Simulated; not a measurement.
# Al2O3: a line through an energy map

One line of a two-coordinate grid on Al2O3 (P-6m2, No. 187; 5 atoms in the cell): equal normal strain along x and y is varied, at amplitude of mode 4 (15 cm⁻¹) = 0.000 Å.

Program: an electronic-structure code. Level of theory: DFT LDA+D3(BJ), scalar-relativistic, plane waves, PAW. These are calculated values, not measurements.

4 further runs of the same task are left out: 1 that didn't finish, 3 set aside as unsound or not needed.

## 1. Starting point

It takes space group P-6m2 (No. 187, hexagonal). The conventional cell has a = 2.822 Å, b = 2.822 Å, c = 6.939 Å, α = 90.00°, β = 90.00°, γ = 120.00°. Al (site symmetry 3m) has 6 O at 1.76 to 2.12 Å as nearest neighbours. O (site symmetry 3m) has 3 Al at 1.76 Å as nearest neighbours. O (site symmetry -6m2) has 6 Al at 2.12 Å as nearest neighbours.

Coordinates:

```xyz
5
Lattice="2.8217 0.0000 0.0000 -1.4108 2.4436 0.0000 0.0000 0.0000 6.9394" Properties=species:S:1:pos:R:3 pbc="T T T"
Al    0.0000    0.0000    1.3642
Al    0.0000    0.0000    5.5752
O     0.0000    1.6291    2.0343
O     1.4108    0.8145    0.0000
O     0.0000    1.6291    4.9052
```

It goes back to an entry of the Materials Project, which need not be the stable form.

It is the result of an earlier relaxation at this level (volume 9.57 Å³/atom; gap on the mesh: 4.80 eV).

## 2. The scan

The energy is mapped over a normal mode and a strain (zone-centre modes of the cell shown) (x along [1 0 0], y along [1 2 0], z along [0 0 1] of the conventional cell).

- amplitude of mode 4 (15 cm⁻¹), largest displacement in the unstrained cell: 7 values from −0.358 to 0.358 Å
- equal normal strain along x and y: 7 values from −4.00 to 4.00 %

Nothing else is relaxed (the pattern is fixed in fractional coordinates). Energies count from the relaxed high-symmetry cell. Points are written as (first, second).

The modes come from a phonon run on the reference cell, made beforehand.

Displacement patterns for an amplitude of 1 (Å):

| atom | x1 | y1 | z1 |
| --- | --- | --- | --- |
| Al1 | 1.000 | 0.000 | 0.000 |
| Al2 | -1.000 | 0.000 | 0.000 |
| O3 | 0.925 | 0.000 | 0.000 |
| O4 | 0.000 | 0.000 | 0.000 |
| O5 | -0.925 | 0.000 | 0.000 |

## 3. The run at (0.000 Å, −4.00 %)

Input file input.yaml:

```yaml
crystal:
  lattice:
    - [2.7088096723, 0.0, 0.0]
    - [-1.3544048361, 2.3458979902, 0.0]
    - [0.0, 0.0, 6.9394464647]
  atoms:
    - { symbol: Al, position: [0.0, 0.0, 0.1965910813] }
    - { symbol: Al, position: [0.0, 0.0, 0.8034089187] }
    - { symbol: O, position: [0.3333333333, 0.6666666667, 0.2931479119] }
    - { symbol: O, position: [0.6666666667, 0.3333333333, 0.0] }
    - { symbol: O, position: [0.3333333333, 0.6666666667, 0.7068520881] }
basis:
  ecutwfc: 520.0
kpoints:
  mp_grid: { grid: [9, 9, 4] }
hamiltonian:
  xc: lda
  pseudopotentials: { kind: paw }
  dispersion: d3bj
scf:
  occupations: { method: gaussian, width: 0.05 }
output:
  forces: true
  stress: true
  eigenvalues: true
```

On the command line:

```sh
> dft run input.yaml --threads 1 --pin off --max-ram 2048MiB --backend cpu --events-out ev --progress --plain --runs-dir out
```

Output, shortened:

```text
Warning: the engine holds no damping parameters fitted to this dispersion correction and functional, so the run takes those fitted to pbe (hamiltonian.dispersion, under Limitations)
Warning: RAYON_NUM_THREADS=1 ignored (pool sized by the plan → 1); use --threads N
[...]
Pseudopotentials: kind: paw
Pseudopotential: Al, paw, valence charge 3, recommended cutoff 420 eV (normal), Al.paw
Pseudopotential: O, paw, valence charge 6, recommended cutoff 420 eV (normal), O.paw
Functional definition: SPW92
[...]
Crystal: 5 atoms, lattice volume = 44.097 Å³
Basis set: ecut = 520 eV, 1165 PW (Γ)
Bands: 17, of which v1, the nominal top of the filled ones, is band 12 counted from 1 (11 counted from 0)
Symmetry: 12 space group operations
Space group: P-6m2 (ITA 187), of the structure as read, at distance tolerance 3.5e-5 Å
k-points: 36 of 324 (time reversal used)
[...]
SCF iter   1: F=—  HF=-2699.303498 eV  |F-HF|=—  |Δ(HF+E_count)|=         —  Δρ=1.60e-2  dr2=9.62e-2  ethr=1.77e-3  ⟨swp⟩=6.7  Hψ=3895  notcnv=0
[...]
SCF iter   7: F=-2699.271962 eV  HF=-2699.271962 eV  |F-HF|=2.92e-8  |Δ(HF+E_count)|=   4.26e-8  Δρ=1.31e-5  dr2=3.76e-8  ethr=4.17e-10  ⟨swp⟩=6.1  Hψ=2916  notcnv=0
[...]
SCF converged after 7 iterations
Free energy (F): -2699.271962 eV
[...]
E sigma→0 (E₀):  -2699.271962 eV
Fermi energy:    9.618951 eV
[...]
--- Forces (eV/Å), atoms counted from 1 ---
  atom   1  Al     0.00000000     0.00000000    -1.13269786
  atom   2  Al     0.00000000     0.00000000     1.13269786
  atom   3  O     -0.00000000    -0.00000000     1.22137595
  atom   4  O      0.00000000     0.00000000     0.00000000
  atom   5  O     -0.00000000    -0.00000000    -1.22137595
[...]
--- Stress (GPa, compression-positive) ---
       32.973291       0.000000       0.000000
        0.000000      32.973291       0.000000
        0.000000       0.000000       6.162786
  P = ⅓ Tr σ = 24.0365 GPa (240.365 kbar)
--- Band table (eV; the first three rows and the last of 36) ---
  k-point 0: bands = ["-13.2166", "-11.7839", "-10.4943", "0.6830", "3.3032", "4.8506", "4.8506", "5.2052", "5.2052", "5.9229", "5.9229", "6.4130", "12.6458", "15.2663", "16.7662", "19.3754"]
[...]
```

It took 6.7 s on 1 thread of Arm Neoverse N1, shared host; peak memory 0.31 GiB.

Energy on the map's scale: 360 meV.

## 4. Changing settings: basis.precision f64, xc r2scan, eigensolver.kind davidson

input.yaml: that of step 3 with these lines changed.

```diff
@@ -13,2 +13,3 @@
   ecutwfc: 520.0
+  precision: f64
 kpoints:
@@ -16,3 +17,3 @@
 hamiltonian:
-  xc: lda
+  xc: r2scan
   pseudopotentials: { kind: paw }
@@ -21,5 +22,6 @@
   occupations: { method: gaussian, width: 0.05 }
+  eigensolver: { kind: davidson }
 output:
   forces: true
+  eigenvalues: true
   stress: true
-  eigenvalues: true
```

On the command line:

```sh
> dft run input.yaml --threads 1 --pin off --max-ram 2048MiB --backend cpu --events-out ev --progress --plain --runs-dir out
```

Output, shortened:

```text
Warning: the engine holds no damping parameters fitted to this dispersion correction and functional, so the run takes those fitted to r2scan beside the three-body term, which d3bj leaves out (hamiltonian.dispersion, under Limitations)
Warning: RAYON_NUM_THREADS=1 ignored (pool sized by the plan → 1); use --threads N
[...]
[... 1 set-up line as earlier in the session ...]
Pseudopotential: Al, paw, valence charge 3, recommended cutoff 500 eV (meta_gga), Al.paw
Pseudopotential: O, paw, valence charge 6, recommended cutoff 500 eV (meta_gga), O.paw
Functional definition: r2SCAN
[...]
Crystal: 5 atoms, lattice volume = 44.097 Å³
Basis set: ecut = 520 eV, 1165 PW (Γ), exchange–correlation on 96×96×216 points (64 copies of the dense FFT grid, shifted against one another)
Bands: 17, of which v1, the nominal top of the filled ones, is band 12 counted from 1 (11 counted from 0)
[... 2 set-up lines as earlier in the session ...]
k-points: 36 of 324 (time reversal used)
[...]
SCF iter   8: F=-2793.917484 eV  HF=-2793.917484 eV  |F-HF|=1.41e-10  |Δ(HF+E_count)|=   2.89e-8  Δρ=3.71e-6  dr2=3.23e-9  dr2_τ=1.15e-9  ethr=7.96e-10  ⟨swp⟩=3.9  Hψ=1420  notcnv=0
[...]
SCF converged after 8 iterations
Free energy (F): -2793.917484 eV
[...]
E sigma→0 (E₀):  -2793.917484 eV
Fermi energy:    10.011440 eV
[...]
--- Forces (eV/Å), atoms counted from 1 ---
  atom   1  Al     0.00000000     0.00000000    -1.09266898
  atom   2  Al     0.00000000     0.00000000     1.09266898
  atom   3  O     -0.00000000    -0.00000000     1.38239865
  atom   4  O      0.00000000     0.00000000     0.00000000
  atom   5  O     -0.00000000    -0.00000000    -1.38239865
[...]
--- Stress (GPa, compression-positive) ---
       41.910602       0.000000       0.000000
        0.000000      41.910602       0.000000
        0.000000       0.000000      13.115942
  P = ⅓ Tr σ = 32.3124 GPa (323.124 kbar)
--- Band table (eV; the first three rows and the last of 36) ---
  k-point 0: bands = ["-14.4893", "-13.0680", "-11.8906", "0.5179", "3.2456", "4.7286", "4.7286", "5.1092", "5.1092", "5.8120", "5.8120", "6.3417", "13.5183", "16.2432", "17.8904"]
[...]
```

Wall time 20 s (1 thread of Arm Neoverse N1, shared host); peak memory 0.44 GiB.

| run | ending | energy change | pressure (GPa) | gap (eV) | force (eV/Å) | cycles | time |
| --- | --- | --- | --- | --- | --- | --- | --- |
| step 3 | converged | - | 24.0 | 6.05 | 1.22 | 7 | 6.7 s |
| variant | converged | not comparable | 32.3 | 7.01 | 1.38 | 8 | 20 s |

After a change of functional the difference of the totals has no physical meaning; the pressure goes from 24.0 to 32.3 GPa, the gap on the mesh goes from 6.05 to 7.01 eV and the largest force goes from 1.22 to 1.38 eV/Å. At this fixed cell a higher pressure means that this functional prefers a larger volume than the reference. Meta-GGAs of this kind usually give somewhat wider gaps than GGAs. Cost: 8 SCF cycles against 7, 20 s against 6.7 s.

## 5. Point (0.000 Å, −2.67 %)

input.yaml: that of step 3 with these lines changed.

```diff
@@ -2,4 +2,4 @@
   lattice:
-    - [2.7088096723, 0.0, 0.0]
-    - [-1.3544048361, 2.3458979902, 0.0]
+    - [2.746337973, 0.0, 0.0]
+    - [-1.3731689865, 2.378398452, 0.0]
     - [0.0, 0.0, 6.9394464647]
```

On the command line:

```sh
> dft run input.yaml --threads 1 --pin off --max-ram 2048MiB --backend cpu --events-out ev --progress --plain --runs-dir out
```

Output, shortened:

```text
[...]
SCF converged after 7 iterations
Free energy (F): -2699.476753 eV
[...]
E sigma→0 (E₀):  -2699.476753 eV
Fermi energy:    9.155439 eV
[...]
--- Forces (eV/Å), atoms counted from 1 ---
  atom   1  Al    -0.00000000     0.00000000    -0.70984408
  atom   2  Al    -0.00000000     0.00000000     0.70984408
  atom   3  O      0.00000000    -0.00000000     0.76721249
  atom   4  O      0.00000000     0.00000000    -0.00000000
  atom   5  O     -0.00000000    -0.00000000    -0.76721249
[...]
--- Stress (GPa, compression-positive) ---
       20.642696       0.000000      -0.000000
        0.000000      20.642696      -0.000000
       -0.000000      -0.000000       3.763801
  P = ⅓ Tr σ = 15.0164 GPa (150.164 kbar)
--- Band table (eV; the first three rows and the last of 36) ---
  k-point 0: bands = ["-13.3008", "-11.8820", "-10.6427", "0.5763", "3.1240", "4.5319", "4.5319", "4.8994", "4.8994", "5.5624", "5.5624", "6.1938", "11.9664", "14.6367", "16.0577", "18.9491"]
[...]
```

It took 7 s on 1 thread of Arm Neoverse N1, shared host; peak memory 0.31 GiB.

On the map this point reads 155 meV.

## 6. Point (0.000 Å, −1.33 %)

input.yaml: that of step 5 with these lines changed.

```diff
@@ -2,4 +2,4 @@
   lattice:
-    - [2.746337973, 0.0, 0.0]
-    - [-1.3731689865, 2.378398452, 0.0]
+    - [2.7841484413, 0.0, 0.0]
+    - [-1.3920742207, 2.4111432781, 0.0]
     - [0.0, 0.0, 6.9394464647]
```

On the command line:

```sh
> dft run input.yaml --threads 1 --pin off --max-ram 2048MiB --backend cpu --events-out ev --progress --plain --runs-dir out
```

Output, shortened:

```text
Warning: the engine holds no damping parameters fitted to this dispersion correction and functional, so the run takes those fitted to pbe (hamiltonian.dispersion, under Limitations)
Warning: RAYON_NUM_THREADS=1 ignored (pool sized by the plan → 1); use --threads N
[...]
[... 4 set-up lines as earlier in the session ...]
[...]
Crystal: 5 atoms, lattice volume = 46.584 Å³
Basis set: ecut = 520 eV, 1249 PW (Γ)
Bands: 17, of which v1, the nominal top of the filled ones, is band 12 counted from 1 (11 counted from 0)
[... 1 set-up line as earlier in the session ...]
Space group: P-6m2 (ITA 187), of the structure as read, at distance tolerance 3.6e-5 Å
k-points: 36 of 324 (time reversal used)
[...]
SCF iter   1: F=—  HF=-2699.622937 eV  |F-HF|=—  |Δ(HF+E_count)|=         —  Δρ=1.49e-2  dr2=8.99e-2  ethr=1.77e-3  ⟨swp⟩=6.4  Hψ=3828  notcnv=0
[...]
SCF iter   7: F=-2699.594549 eV  HF=-2699.594549 eV  |F-HF|=1.69e-8  |Δ(HF+E_count)|=   3.41e-8  Δρ=1.08e-5  dr2=2.56e-8  ethr=4.17e-10  ⟨swp⟩=6.1  Hψ=2931  notcnv=0
[...]
SCF converged after 7 iterations
Free energy (F): -2699.594549 eV
[...]
E sigma→0 (E₀):  -2699.594549 eV
Fermi energy:    8.704513 eV
[...]
--- Forces (eV/Å), atoms counted from 1 ---
  atom   1  Al    -0.00000000     0.00000000    -0.33346358
  atom   2  Al    -0.00000000     0.00000000     0.33346358
  atom   3  O      0.00000000     0.00000000     0.36057700
  atom   4  O     -0.00000000     0.00000000    -0.00000000
  atom   5  O      0.00000000     0.00000000    -0.36057700
[...]
--- Stress (GPa, compression-positive) ---
        9.644453       0.000000      -0.000000
        0.000000       9.644453       0.000000
       -0.000000       0.000000       1.715335
  P = ⅓ Tr σ = 7.0014 GPa (70.014 kbar)
--- Band table (eV; the first three rows and the last of 36) ---
  k-point 0: bands = ["-13.3810", "-11.9765", "-10.7879", "0.4736", "2.9473", "4.2265", "4.2265", "4.6067", "4.6067", "5.2185", "5.2185", "5.9783", "11.3052", "14.0278", "15.3707", "18.5341"]
[...]
```

Run time: 7.1 s. Hardware: 1 thread of Arm Neoverse N1, shared host; peak memory 0.31 GiB.

On the map this point reads 37 meV.

## 7. Point (0.000 Å, 1.33 %)

input.yaml: that of step 6 with these lines changed.

```diff
@@ -2,4 +2,4 @@
   lattice:
-    - [2.7841484413, 0.0, 0.0]
-    - [-1.3920742207, 2.4111432781, 0.0]
+    - [2.8592050426, 0.0, 0.0]
+    - [-1.4296025213, 2.4761442016, 0.0]
     - [0.0, 0.0, 6.9394464647]
```

On the command line:

```sh
> dft run input.yaml --threads 1 --pin off --max-ram 2048MiB --backend cpu --events-out ev --progress --plain --runs-dir out
```

Output, shortened:

```text
Warning: the engine holds no damping parameters fitted to this dispersion correction and functional, so the run takes those fitted to pbe (hamiltonian.dispersion, under Limitations)
Warning: RAYON_NUM_THREADS=1 ignored (pool sized by the plan → 1); use --threads N
[...]
[... 4 set-up lines as earlier in the session ...]
[...]
Crystal: 5 atoms, lattice volume = 49.130 Å³
Basis set: ecut = 520 eV, 1345 PW (Γ)
Bands: 17, of which v1, the nominal top of the filled ones, is band 12 counted from 1 (11 counted from 0)
[... 1 set-up line as earlier in the session ...]
Space group: P-6m2 (ITA 187), of the structure as read, at distance tolerance 3.7e-5 Å
k-points: 36 of 324 (time reversal used)
[...]
SCF iter   1: F=—  HF=-2699.623413 eV  |F-HF|=—  |Δ(HF+E_count)|=         —  Δρ=1.42e-2  dr2=8.71e-2  ethr=1.77e-3  ⟨swp⟩=6.2  Hψ=3716  notcnv=0
[...]
SCF iter   7: F=-2699.596902 eV  HF=-2699.596902 eV  |F-HF|=7.57e-9  |Δ(HF+E_count)|=   1.11e-8  Δρ=9.35e-6  dr2=1.71e-8  ethr=4.17e-10  ⟨swp⟩=6.1  Hψ=2850  notcnv=0
[...]
SCF converged after 7 iterations
Free energy (F): -2699.596902 eV
[...]
E sigma→0 (E₀):  -2699.596902 eV
Fermi energy:    7.859420 eV
[...]
--- Forces (eV/Å), atoms counted from 1 ---
  atom   1  Al    -0.00000000    -0.00000000     0.28361915
  atom   2  Al     0.00000000    -0.00000000    -0.28361915
  atom   3  O      0.00000000     0.00000000    -0.31288555
  atom   4  O     -0.00000000    -0.00000000     0.00000000
  atom   5  O      0.00000000     0.00000000     0.31288555
[...]
--- Stress (GPa, compression-positive) ---
       -8.507661       0.000000       0.000000
        0.000000      -8.507661       0.000000
        0.000000       0.000000      -1.439471
  P = ⅓ Tr σ = -6.1516 GPa (-61.516 kbar)
--- Band table (eV; the first three rows and the last of 36) ---
  k-point 0: bands = ["-13.5280", "-12.1536", "-11.0650", "0.2820", "2.6066", "3.6634", "3.6634", "4.0670", "4.0670", "4.5881", "4.5881", "5.5658", "10.0615", "12.8907", "14.0819", "17.7508"]
[...]
```

Run time: 6.8 s. Hardware: 1 thread of Arm Neoverse N1, shared host; peak memory 0.32 GiB.

Energy on the map's scale: 35 meV.

## 8. Grid point (0.000 Å, 2.67 %)

input.yaml: that of step 7 with these lines changed.

```diff
@@ -2,4 +2,4 @@
   lattice:
-    - [2.8592050426, 0.0, 0.0]
-    - [-1.4296025213, 2.4761442016, 0.0]
+    - [2.897015511, 0.0, 0.0]
+    - [-1.4485077555, 2.5088890277, 0.0]
     - [0.0, 0.0, 6.9394464647]
@@ -25 +25,5 @@
   eigenvalues: true
+  write_density: true
+  write_potential: true
+  elf: true
+  volumetric_format: npy
```

On the command line:

```sh
> dft run input.yaml --threads 1 --pin off --max-ram 2048MiB --backend cpu --events-out ev --progress --plain --runs-dir out
```

Output, shortened:

```text
[...]
SCF converged after 7 iterations
Free energy (F): -2699.495940 eV
[...]
E sigma→0 (E₀):  -2699.495940 eV
Fermi energy:    7.457198 eV
[...]
--- Forces (eV/Å), atoms counted from 1 ---
  atom   1  Al     0.00000000    -0.00000000     0.53689303
  atom   2  Al    -0.00000000    -0.00000000    -0.53689303
  atom   3  O      0.00000000     0.00000000    -0.59283937
  atom   4  O      0.00000000    -0.00000000     0.00000000
  atom   5  O      0.00000000     0.00000000     0.59283937
[...]
--- Stress (GPa, compression-positive) ---
      -16.044194       0.000000       0.000000
        0.000000     -16.044194       0.000000
        0.000000       0.000000      -2.648385
  P = ⅓ Tr σ = -11.5789 GPa (-115.789 kbar)
--- Band table (eV; the first three rows and the last of 36) ---
  k-point 0: bands = ["-13.5968", "-12.2384", "-11.1995", "0.1909", "2.4394", "3.3997", "3.3997", "3.8142", "3.8142", "4.2944", "4.2944", "5.3653", "9.4685", "12.3518", "13.4682", "17.3756", "18.9519"]
[...]
```

It took 10 s on 1 thread of Arm Neoverse N1, shared host; peak memory 0.32 GiB.

Density in a lattice plane of the grid's cell (edges 2.90 and 6.94 Å, at 0.667 of the third edge), which holds O.

Ten even steps from '0' (0.02 e/Å³) to '9' (7.12 e/Å³):
```
0000000000
0000000000
0000000000
0012110000
0147731000
0269941000
0136520000
0001100000
0000000000
0000000000
0000000000
0001100000
0136520000
0269941000
0147731000
0012110000
0000000000
0000000000
0000000000
0000000000
```
Columns run along the first of these edges and rows up along the second, over one cell in 10 and 20 even steps from the bottom left corner. Atoms in the plane (fractional): O at (0.33, 0.29), O at (0.33, 0.71).

ELF in the same plane.

Ten even steps from '0' (0.01) to '9' (0.84):
```
5200003688
3111111465
1345542122
4799987301
7996799512
7984599612
6999998401
4799996200
1234432000
0000000000
1234432000
4799996200
6999998401
7984599612
7996799512
4799987301
1345542122
3111111465
5200003688
6200014798
```
Columns run along the first of these edges and rows up along the second, over one cell in 10 and 20 even steps from the bottom left corner. Atoms in the plane (fractional): O at (0.33, 0.29), O at (0.33, 0.71).

Both are smooth fields of the valence electrons: close to the nuclei they are not physical.

The highest ELF values outside the cores: 0.87 on the O–Al line, 0.7 Å from O; 0.87 beside O, off the lines to its neighbours, 0.5 Å from O; 0.83 in the shell around O, 0.7 Å from O.

On the map this point reads 136 meV.

## 9. The run at (0.000 Å, 4.00 %)

input.yaml: that of step 8 with these lines changed.

```diff
@@ -2,4 +2,4 @@
   lattice:
-    - [2.897015511, 0.0, 0.0]
-    - [-1.4485077555, 2.5088890277, 0.0]
+    - [2.9345438117, 0.0, 0.0]
+    - [-1.4672719058, 2.5413894894, 0.0]
     - [0.0, 0.0, 6.9394464647]
@@ -25,5 +25 @@
   eigenvalues: true
-  write_density: true
-  write_potential: true
-  elf: true
-  volumetric_format: npy
```

On the command line:

```sh
> dft run input.yaml --threads 1 --pin off --max-ram 2048MiB --backend cpu --events-out ev --progress --plain --runs-dir out
```

Output, shortened:

```text
[...]
SCF converged after 7 iterations
Free energy (F): -2699.336663 eV
[...]
E sigma→0 (E₀):  -2699.336663 eV
Fermi energy:    7.071702 eV
[...]
--- Forces (eV/Å), atoms counted from 1 ---
  atom   1  Al    -0.00000000    -0.00000000     0.75473553
  atom   2  Al    -0.00000000    -0.00000000    -0.75473553
  atom   3  O      0.00000000     0.00000000    -0.83612978
  atom   4  O     -0.00000000     0.00000000     0.00000000
  atom   5  O      0.00000000     0.00000000     0.83612978
[...]
--- Stress (GPa, compression-positive) ---
      -22.600824       0.000000       0.000000
        0.000000     -22.600824       0.000000
        0.000000       0.000000      -3.640968
  P = ⅓ Tr σ = -16.2809 GPa (-162.809 kbar)
--- Band table (eV; the first three rows and the last of 36) ---
  k-point 0: bands = ["-13.6621", "-12.3203", "-11.3300", "0.1036", "2.2759", "3.1501", "3.1501", "3.5747", "3.5747", "4.0172", "4.0172", "5.1709", "8.9015", "11.8383", "12.8811", "17.0153"]
[...]
```

It took 7.4 s on 1 thread of Arm Neoverse N1, shared host; peak memory 0.32 GiB.

On the map this point reads 295 meV.

## 10. Results

```
equal normal strain along x and y (%)  step  energy (meV)  slope (meV per %)  pressure (GPa)  band gap on the k-mesh (eV)  largest force on an atom (eV/Å)
                                −4.00     3           360               −189            24.0                         6.05                             1.22
                                −2.67     5           155               −120            15.0                         5.62                             0.77
                                −1.33     6            37                −57             7.0                         5.20                             0.36
                                 0.00     –             0                  0             0.0                         4.80                             0.01
                                 1.33     7            35                 51            −6.2                         4.41                             0.31
                                 2.67     8           136                 98           −11.6                         4.02                             0.59
                                 4.00     9           295                140           −16.3                         3.66                             0.84
```

Energies count from the relaxed high-symmetry cell. Rows without a step come from runs not printed here or follow by symmetry. Slopes come from the forces (and the stress, where the cell changes), not from differences of energies.

| run | outcome |
| --- | --- |
| step 4, run with basis.precision f64, xc r2scan, eigensolver.kind davidson (against step 3) | converged; the pressure goes from 24.0 to 32.3 GPa; the gap on the mesh goes from 6.05 to 7.01 eV |

Along the line the energy is lowest at 0.00 %, 0 meV from the zero. Energies and slopes round the minimum, fitted together, put the minimum at 0.000 %, with a curvature of about 41 meV per %². The highest point computed, at −4.00 %, lies 360 meV above the lowest. This is one cut through a surface in two coordinates; it holds the lowest point sampled, which need not be a minimum.

These are semilocal Kohn-Sham gaps, which aren't the measured quantity. Such gaps usually fall short of the measured ones.
